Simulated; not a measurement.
# TiNCl: the band gap up the ladder of functionals, part 2 of 4

unnamed code, plane waves, PAW; the cell is fixed at the r2SCAN+rVV10 geometry. Earlier steps stand in the parts before.

### Step 4. HSE06 at the same geometry

input.yaml

```yaml
crystal:
  lattice:
    - [3.2540609302, 0.0, 0.0]
    - [0.0, 3.9218757975, 0.0]
    - [0.0, 0.0, 7.8004862295]
  atoms:
    - { symbol: Ti, position: [0.0, 0.5, 0.0991028703] }
    - { symbol: Ti, position: [0.5, 0.0, 0.9008971297] }
    - { symbol: "N", position: [0.5, 0.5, 0.952118785] }
    - { symbol: "N", position: [0.0, 0.0, 0.047881215] }
    - { symbol: Cl, position: [0.5, 0.5, 0.3335433595] }
    - { symbol: Cl, position: [0.0, 0.0, 0.6664566405] }
kpoints:
  mp_grid: { grid: [4, 4, 2] }
  band_path:
    path:
      - [0.0, 0.0, 0.0]
      - [0.5, 0.0, 0.0]
      - [0.5, 0.5, 0.0]
      - [0.0, 0.5, 0.0]
      - [0.0, 0.0, 0.5]
      - [0.5, 0.0, 0.5]
      - [0.5, 0.5, 0.5]
      - [0.0, 0.5, 0.5]
    npoints: 1
hamiltonian:
  xc: hse06
scf:
  occupations: { method: fixed }
  n_extra_bands: 5
output:
  forces: true
  stress: true
  eigenvalues: true
  write_density: true
  write_potential: true
  elf: true
  volumetric_format: npy
```

Run with:

```
$ dft run input.yaml --threads 4 --pin off --max-ram 9216MiB --backend cpu --events-out ev --progress --plain --runs-dir out
```

The log of the run:

```text
Warning: output.stress: scf.convergence.dr2_threshold = 1e-7 eV (the SCF's general default) is looser than the 6e-10 eV advised for a printed stress (1e-10 eV for each atom of the cell: 6). What an SCF threshold leaves in a stress goes as its square root, and in the free energy as the threshold itself, and one threshold admits the most on a small cell: of the crystals measured, under no hybrid functional and no lock of the moments, on runs that ended without the residual-converged pass, on stresses that held no estimate of that error, the worst erred by over 100 MPa in a component at 1e-7 eV an atom and by under 5 at 1e-10. Set scf.convergence.dr2_threshold to 6e-10 eV or tighter. The threshold is an SCF's pass mark: one that does not reach it within its budget of iterations ends unconverged, or closes short of it on a stop that the run arms, and scf.convergence.dr2_threshold's page says what that costs each kind of run
Warning: output.stress: scf.exx.energy_threshold = 1e-6 eV is looser than the 6e-8 eV advised for a stress under a hybrid functional (1e-8 eV for each atom of the cell: 6). Every SCF of the exchange loop can meet its threshold on dr2 while the loop round them stops early: no threshold on dr2 bounds what that leaves in the stress. Set scf.exx.energy_threshold to 6e-8 eV or tighter. The threshold is the loop's pass mark: a loop that does not reach it within its budget of cycles ends unconverged, and scf.exx.energy_threshold's page has the law
Warning: RAYON_NUM_THREADS=4 ignored (pool sized by the plan → 4); use --threads N
scf.n_extra_bands = 5 over 24 filled bands (N_el = 48.0): the run solves 29 bands
Engine: dft, aarch64-unknown-linux-gnu
Pseudopotentials: kind: paw
Pseudopotential: Ti, paw, valence charge 12, recommended cutoff 420 eV (normal), Ti.paw
Pseudopotential: N, paw, valence charge 5, recommended cutoff 420 eV (normal), N.paw
Pseudopotential: Cl, paw, valence charge 7, recommended cutoff 420 eV (normal), Cl.paw
Functional definition: HSE06
  parameter a = 0.25
  parameter omega = 0.11/bohr
  exchange = pbe_x - a*pbe_x_sr(omega) + a*exact_x_sr(omega)
  correlation = pbe_c
davidson cushion auto → on  (no smearing: the cushion is to keep the highest requested band from converging to the state above it; pin scf.eigensolver.cushion to override)
Crystal: 6 atoms, lattice volume = 99.550 Å³
Basis set: ecut = 420 eV, 1977 PW (Γ), exchange–correlation on 48×54×108 points (8 copies of the dense FFT grid, shifted against one another)
Bands: 29, of which v1, the nominal top of the filled ones, is band 24 counted from 1 (23 counted from 0)
Symmetry: 8 space group operations
Space group: Pmmn (ITA 59), of the structure as read, at distance tolerance 4.6e-5 Å
k-points: 18 of 32
Non-local potential: Ti, projectors of the file, l = 0: 3, l = 1: 2, l = 2: 3, l = 3: 1
Non-local potential: N, projectors of the file, l = 0: 2, l = 1: 2, l = 2: 1
Non-local potential: Cl, projectors of the file, l = 0: 2, l = 1: 2, l = 2: 2
PAW form: soft (Blöchl's): semilocal exchange-correlation on the pseudo side does not see the compensation charge
PAW frozen core: Ti, regenerated for the run's functional, and the local potential with it (the file was generated under x = pbe(κ = 0.804, μ = 0.2195149727645171), c = pbe(β = 0.06672455060314922))
PAW frozen core: N, regenerated for the run's functional, and the local potential with it (the file was generated under x = pbe(κ = 0.804, μ = 0.2195149727645171), c = pbe(β = 0.06672455060314922))
PAW frozen core: Cl, regenerated for the run's functional, and the local potential with it (the file was generated under x = pbe(κ = 0.804, μ = 0.2195149727645171), c = pbe(β = 0.06672455060314922))
PAW one-centre angular grid: Ti, 590 points (default); XC on 64 Gauss nodes
PAW one-centre angular grid: N, 110 points (default); XC on 64 Gauss nodes
PAW one-centre angular grid: Cl, 110 points (default); XC on 64 Gauss nodes
Initial density: superposition of atomic densities (neutral atoms: chi_scale 0, normalization atom), corrected by the library's trained network
Initial wavefunctions: pseudopotential atomic-orbital guess
Functional: x = pbe(κ = 0.804, μ = 0.2195149727645171), c = pbe(β = 0.06672455060314922), warm-up for x = pbe(κ = 0.804, μ = 0.2195149727645171) + 0.25 (exact − pbe) at short range (hse, ω = 0.20786987370883472 Å⁻¹), c = pbe(β = 0.06672455060314922); HSE06 as pw.x's `hse` composes it (authors' and Libxc's form: `xc: wpbeh`)
SCF iter   1: F=—  HF=-7935.571724 eV  |F-HF|=—  |Δ(HF+E_count)|=         —  Δρ=4.36e-3  dr2=1.82e-2  ethr=1.77e-3  ⟨swp⟩=5.3  Hψ=2223  notcnv=0
preconditioner: auto → none  [insulator: Δε(μ)=0.666 eV  Ē_g=7.939 eV  n_scr=20 (ndim 8)  ℏωp=21.1 eV  f_vac=0.100]
SCF iter   2: F=—  HF=-7935.581245 eV  |F-HF|=—  |Δ(HF+E_count)|=   9.52e-3  Δρ=6.14e-3  dr2=4.37e-2  ethr=3.79e-5  ⟨swp⟩=4.9  Hψ=1853  notcnv=0
iter 3 solved again at ethr=1.63e-6 eV; its pass at ethr=3.79e-5 eV (dr2=7.84e-4 eV) is discarded
SCF iter   3: F=—  HF=-7935.574057 eV  |F-HF|=—  |Δ(HF+E_count)|=   7.19e-3  Δρ=1.25e-3  dr2=7.95e-4  ethr=1.63e-6  ⟨swp⟩=3.2  Hψ=2605  notcnv=0
SCF iter   4: F=—  HF=-7935.574534 eV  |F-HF|=—  |Δ(HF+E_count)|=   4.77e-4  Δρ=7.10e-4  dr2=9.69e-4  ethr=1.63e-6  ⟨swp⟩=4.1  Hψ=1511  notcnv=0
SCF iter   5: F=—  HF=-7935.574434 eV  |F-HF|=—  |Δ(HF+E_count)|=   9.92e-5  Δρ=1.99e-4  dr2=1.19e-4  ethr=1.63e-6  ⟨swp⟩=3.9  Hψ=1377  notcnv=0
SCF iter   6: F=-7935.574406 eV  HF=-7935.574413 eV  |F-HF|=7.31e-6  |Δ(HF+E_count)|=   2.11e-5  Δρ=9.24e-5  dr2=1.10e-5  ethr=2.49e-7  ⟨swp⟩=3.0  Hψ=1214  notcnv=0
SCF 1 stopped early in 6 iterations: F = -7935.574406 eV  dr2 = 1.10e-5
Initial density: handed on by an earlier stage of this run
Initial wavefunctions: those handed on with the density
Functional: x = pbe(κ = 0.804, μ = 0.2195149727645171) + 0.25 (exact − pbe) at short range (hse, ω = 0.20786987370883472 Å⁻¹), c = pbe(β = 0.06672455060314922); HSE06 as pw.x's `hse` composes it (authors' and Libxc's form: `xc: wpbeh`)
Exchange kernel: α = 0.2500, screened, ω = 0.2079 Å⁻¹, Wigner–Seitz truncation, v(0) = 1022.1443 eV·Å³, q-mesh 4×4×2, nearest image of the exchange supercell L = 13.02 Å, pair-density grid 18×24×40, without the augmentation charges, whose exchange is taken in its separable form by FFT convolution over the k-point mesh (sized by the pseudopotential files, 24×27×54 at the most), smooth part of the exact exchange by density-matrix convolution
Frozen-core exchange: fock
SCF iter   1: F=—  HF=-7936.216934 eV  |F-HF|=—  |Δ(HF+E_count)|=         —  Δρ=2.34e-2  dr2=8.28e-1  ethr=2.30e-7  ⟨swp⟩=9.3  Hψ=3519  notcnv=0
preconditioner: auto → none  [insulator: Δε(μ)=2.126 eV  Ē_g=10.379 eV  n_scr=20 (ndim 8)  ℏωp=21.1 eV  f_vac=0.098]
SCF iter   2: F=—  HF=-7936.145107 eV  |F-HF|=—  |Δ(HF+E_count)|=   7.18e-2  Δρ=2.27e-2  dr2=6.99e-1  ethr=2.30e-7  ⟨swp⟩=8.1  Hψ=3356  notcnv=0
SCF iter   3: F=—  HF=-7936.002756 eV  |F-HF|=—  |Δ(HF+E_count)|=   1.42e-1  Δρ=3.26e-3  dr2=1.38e-2  ethr=2.30e-7  ⟨swp⟩=7.9  Hψ=3024  notcnv=0
SCF iter   4: F=—  HF=-7936.043781 eV  |F-HF|=—  |Δ(HF+E_count)|=   4.10e-2  Δρ=3.01e-3  dr2=1.24e-2  ethr=2.30e-7  ⟨swp⟩=6.4  Hψ=2414  notcnv=0  defer=1
SCF iter   5: F=—  HF=-7936.040776 eV  |F-HF|=—  |Δ(HF+E_count)|=   3.00e-3  Δρ=7.63e-4  dr2=6.31e-4  ethr=2.30e-7  ⟨swp⟩=5.0  Hψ=2221  notcnv=0
SCF iter   6: F=—  HF=-7936.041687 eV  |F-HF|=—  |Δ(HF+E_count)|=   9.11e-4  Δρ=4.71e-4  dr2=1.26e-4  ethr=2.30e-7  ⟨swp⟩=5.0  Hψ=1893  notcnv=0
SCF iter   7: F=—  HF=-7936.041653 eV  |F-HF|=—  |Δ(HF+E_count)|=   3.46e-5  Δρ=1.66e-4  dr2=2.62e-5  ethr=2.30e-7  ⟨swp⟩=2.0  Hψ=1152  notcnv=0
SCF iter   8: F=-7936.041648 eV  HF=-7936.041648 eV  |F-HF|=1.25e-7  |Δ(HF+E_count)|=   4.15e-6  Δρ=2.79e-5  dr2=6.09e-6  ethr=4.27e-8  ⟨swp⟩=3.1  Hψ=1384  notcnv=0
SCF 2 stopped early in 8 iterations: F = -7936.041648 eV  dr2 = 6.09e-6
  Residual-converged pass: ⟨swp⟩=4.0  Hψ=1708  notcnv=0  max |occ|·‖R‖ = 5.8e-6 eV (tolerance 6.7e-6 eV)  dr2=6.11e-6  dr2_onsite=6.21e-8  max |Δocc| = 0.0e0
hybrid outer 1: dexx = +4.980e-2 eV, tail = 1.39e-4 eV
Exchange kernel: α = 0.2500, screened, ω = 0.2079 Å⁻¹, Wigner–Seitz truncation, v(0) = 1022.1443 eV·Å³, q-mesh 4×4×2, nearest image of the exchange supercell L = 13.02 Å, pair-density grid 18×24×40, without the augmentation charges, whose exchange is taken in its separable form by FFT convolution over the k-point mesh (sized by the pseudopotential files, 24×27×54 at the most), smooth part of the exact exchange by density-matrix convolution
Frozen-core exchange: fock
SCF iter   1: F=—  HF=-7936.040718 eV  |F-HF|=—  |Δ(HF+E_count)|=         —  Δρ=1.92e-4  dr2=4.27e-5  ethr=1.44e-6  ⟨swp⟩=4.4  Hψ=1384  notcnv=0
preconditioner: auto → none  [insulator: Δε(μ)=1.625 eV  Ē_g=9.796 eV  n_scr=20 (ndim 8)  ℏωp=21.1 eV  f_vac=0.101]
SCF iter   2: F=—  HF=-7936.040707 eV  |F-HF|=—  |Δ(HF+E_count)|=   1.07e-5  Δρ=3.83e-5  dr2=1.37e-6  ethr=8.70e-8  ⟨swp⟩=3.6  Hψ=1358  notcnv=0
SCF iter   3: F=—  HF=-7936.040715 eV  |F-HF|=—  |Δ(HF+E_count)|=   7.44e-6  Δρ=2.01e-5  dr2=3.15e-7  ethr=1.32e-9  ⟨swp⟩=6.0  Hψ=1868  notcnv=0
SCF iter   4: F=—  HF=-7936.040715 eV  |F-HF|=—  |Δ(HF+E_count)|=   8.89e-8  Δρ=4.92e-6  dr2=1.04e-7  ethr=6.12e-10  ⟨swp⟩=3.1  Hψ=1359  notcnv=0
SCF iter   5: F=—  HF=-7936.040715 eV  |F-HF|=—  |Δ(HF+E_count)|=   5.59e-7  Δρ=5.46e-6  dr2=1.95e-8  ethr=4.90e-11  ⟨swp⟩=6.5  Hψ=1787  notcnv=0  defer=18
SCF iter   6: F=—  HF=-7936.040715 eV  |F-HF|=—  |Δ(HF+E_count)|=   5.19e-9  Δρ=8.52e-7  dr2=1.37e-8  ethr=3.30e-11  ⟨swp⟩=3.2  Hψ=1229  notcnv=0
SCF iter   7: F=—  HF=-7936.040715 eV  |F-HF|=—  |Δ(HF+E_count)|=   6.11e-8  Δρ=1.89e-6  dr2=4.07e-9  ethr=1.56e-12  ⟨swp⟩=7.3  Hψ=2120  notcnv=0  defer=3
SCF iter   8: F=-7936.040715 eV  HF=-7936.040715 eV  |F-HF|=5.02e-10  |Δ(HF+E_count)|=   6.26e-9  Δρ=9.28e-7  dr2=6.45e-10  ethr=1.56e-12  ⟨swp⟩=6.5  Hψ=1728  notcnv=0  defer=40
SCF 3 converged in 8 iterations: F = -7936.040715 eV  dr2 = 6.45e-10
  Residual-converged pass: ⟨swp⟩=2.1  Hψ=1056  notcnv=0  max |occ|·‖R‖ = 7.6e-7 eV (tolerance 7.7e-7 eV)  dr2=6.43e-10  dr2_onsite=5.55e-11  max |Δocc| = 0.0e0
hybrid outer 2: dexx = +1.170e-5 eV, tail = 6.62e-8 eV, Δε = 2.83e-3 eV (about 6.68e-5 eV left of the loop's levels), ΔF = 2.07e-2 eV/Å (tail 2.07e-3)
Exchange kernel: α = 0.2500, screened, ω = 0.2079 Å⁻¹, Wigner–Seitz truncation, v(0) = 1022.1443 eV·Å³, q-mesh 4×4×2, nearest image of the exchange supercell L = 13.02 Å, pair-density grid 18×24×40, without the augmentation charges, whose exchange is taken in its separable form by FFT convolution over the k-point mesh (sized by the pseudopotential files, 24×27×54 at the most), smooth part of the exact exchange by density-matrix convolution
Frozen-core exchange: fock
SCF iter   1: F=—  HF=-7936.040716 eV  |F-HF|=—  |Δ(HF+E_count)|=         —  Δρ=4.47e-6  dr2=2.54e-8  ethr=6.89e-10  ⟨swp⟩=6.3  Hψ=1427  notcnv=0
preconditioner: auto → none  [insulator: Δε(μ)=1.620 eV  Ē_g=9.794 eV  n_scr=20 (ndim 8)  ℏωp=21.1 eV  f_vac=0.101]
SCF iter   2: F=—  HF=-7936.040716 eV  |F-HF|=—  |Δ(HF+E_count)|=   3.20e-9  Δρ=3.25e-6  dr2=8.13e-9  ethr=5.10e-11  ⟨swp⟩=5.6  Hψ=1708  notcnv=0  defer=18
SCF iter   3: F=-7936.040716 eV  HF=-7936.040716 eV  |F-HF|=4.55e-10  |Δ(HF+E_count)|=  3.40e-10  Δρ=1.43e-6  dr2=6.70e-10  ethr=1.61e-11  ⟨swp⟩=5.3  Hψ=1343  notcnv=0  defer=23
SCF 4 converged in 3 iterations: F = -7936.040716 eV  dr2 = 6.70e-10
  Residual-converged pass: ⟨swp⟩=3.0  Hψ=1296  notcnv=0  max |occ|·‖R‖ = 8.9e-7 eV (tolerance 9.4e-7 eV)  dr2=6.25e-10  dr2_onsite=2.02e-10  max |Δocc| = 0.0e0
hybrid outer 3: dexx = +1.200e-8 eV, tail = 1.79e-9 eV, Δε = 1.47e-4 eV (about 2.41e-5 eV left of the loop's levels), ΔF = 9.20e-5 eV/Å (tail 9.16e-5)
NSCF: frozen V_eff on 8 k-points
hybrid SCF converged: 3 outer / 19 inner (+6 warm-up), last move |dexx| = 1.20e-8 eV, tail = 1.79e-9 eV
Stability not checked: this state was not tested for a lower state beside it, because the functional holds exact exchange (a hybrid, or Hartree-Fock), whose exchange loop this test does not read (fock_operator; see scf.lower_state_search)
Free energy (F): -7936.040716 eV
Frozen-core exchange: fock
Harris-Foulkes:  -7936.040716 eV  (|F-HF|=4.55e-10)
Internal energy: -7936.040716 eV  (E = F + TS)
E sigma→0 (E₀):  -7936.040716 eV
Fermi energy:    6.071195 eV
--- Per-component energies (eV) ---
  E_band       = -604.584214
  E_kinetic    = 1129.908419
  E_local      = -4929.874142  (includes V_loc(G=0)·N_el)
  E_nonlocal   = 148.755802
  E_hartree    = 2072.191381
  E_xc         = -428.969801
  E_vxc        = -515.149536  (∫ρ·V_xc dr)
  E_exx        = -136.916794  (= α·E_x^exact, valence–valence)
  E_paw        = -3629.267249  (= ΣΔE_a)
  E_vpaw       = -308.774787  (= ΣTr[D̂ρ^β])
  E_aug_tail   = 0.000680  (compensation charges beyond the density's cutoff)
  E_ewald      = -2161.258544
  E_core_change = -0.610469  (= ΣΔE_core)
  E_smearing   = -0.000000  (= −TS)
  E_closure    = 0.000002  (closes the sum)
  Σ components = -7936.040716   (vs F -7936.040716, Δ=0.00e0)
--- Forces (eV/Å), atoms counted from 1 ---
  atom   1  Ti     0.00000000     0.00000000    -0.18646563
  atom   2  Ti     0.00000000     0.00000000     0.18646563
  atom   3  N      0.00000000     0.00000000     0.10176430
  atom   4  N      0.00000000     0.00000000    -0.10176430
  atom   5  Cl     0.00000000     0.00000000    -0.15543849
  atom   6  Cl     0.00000000     0.00000000     0.15543849
  max |Σ_I F_I| component: 0.00e0 eV/Å
--- Stress (GPa, compression-positive) ---
       -0.585526       0.000000       0.000000
        0.000000      -0.535354       0.000000
        0.000000       0.000000       0.006208
  P = ⅓ Tr σ = -0.3716 GPa (-3.716 kbar)
--- Band table (eV; the first three rows and the last of 18) ---
  k-point 0: bands = ["-55.8609", "-55.7832", "-30.5819", "-30.5769", "-30.4397", "-30.4113", "-30.2977", "-30.2662", "-10.9799", "-10.1929", "-9.7650", "-8.8038", "0.5250", "0.9915", "1.2763", "1.4520", "2.7735", "3.0187", "3.1862", "3.5451", "3.9042", "4.1147", "5.1072", "6.0711", "7.6908", "8.9728", "9.4774", "9.5850", "9.7408"]
  k-point 1: bands = ["-55.8609", "-55.7832", "-30.5819", "-30.5769", "-30.4397", "-30.4114", "-30.2976", "-30.2662", "-10.8583", "-10.4757", "-9.5905", "-8.8095", "0.2119", "0.9920", "1.4598", "1.8016", "2.7016", "3.1277", "3.2663", "3.5399", "3.6161", "4.0956", "4.9609", "6.0712", "7.6910", "8.9652", "9.3742", "9.5695", "9.7404"]
  k-point 2: bands = ["-55.8491", "-55.7942", "-30.6275", "-30.6101", "-30.4125", "-30.3627", "-30.3038", "-30.2896", "-10.7119", "-10.2010", "-9.4861", "-8.6615", "0.0778", "1.0812", "1.1422", "1.4794", "2.4012", "2.8174", "2.9998", "3.1305", "3.9732", "3.9863", "4.3302", "4.5616", "8.7024", "8.9779", "9.0473", "9.4197", "9.7470"]
  k-point 17: bands = ["-55.8072", "-55.8072", "-30.6970", "-30.6970", "-30.4639", "-30.4639", "-30.3138", "-30.3138", "-9.7507", "-9.7507", "-8.5556", "-8.5556", "-0.2271", "-0.2271", "1.2392", "1.2392", "2.2957", "2.2957", "2.4068", "2.4068", "3.4368", "3.4368", "3.7122", "3.7122", "9.2675", "9.2675", "9.3848", "9.3848", "10.4228"]
```

Wall time 42 s (4 threads of Arm Neoverse V2, shared host); peak memory 1.6 GiB.

Band energies at the special points (eV, zero at the top of v, the last band that the electrons fill by count):

```csv
point,v−1,v,c,c+1
Γ,-0.96,0.00,1.62,2.90
X,-1.42,-1.42,3.15,3.15
S,-2.53,-2.53,3.16,3.16
Y,-1.90,-1.90,2.62,2.62
Z,-1.11,0.00,1.62,2.89
U,-1.44,-1.44,3.09,3.09
```

Gap with HSE06: 1.62 eV, valence top at Z, conduction bottom at Γ. Least direct gap: 1.62 eV.

[end of part 2 of 4]
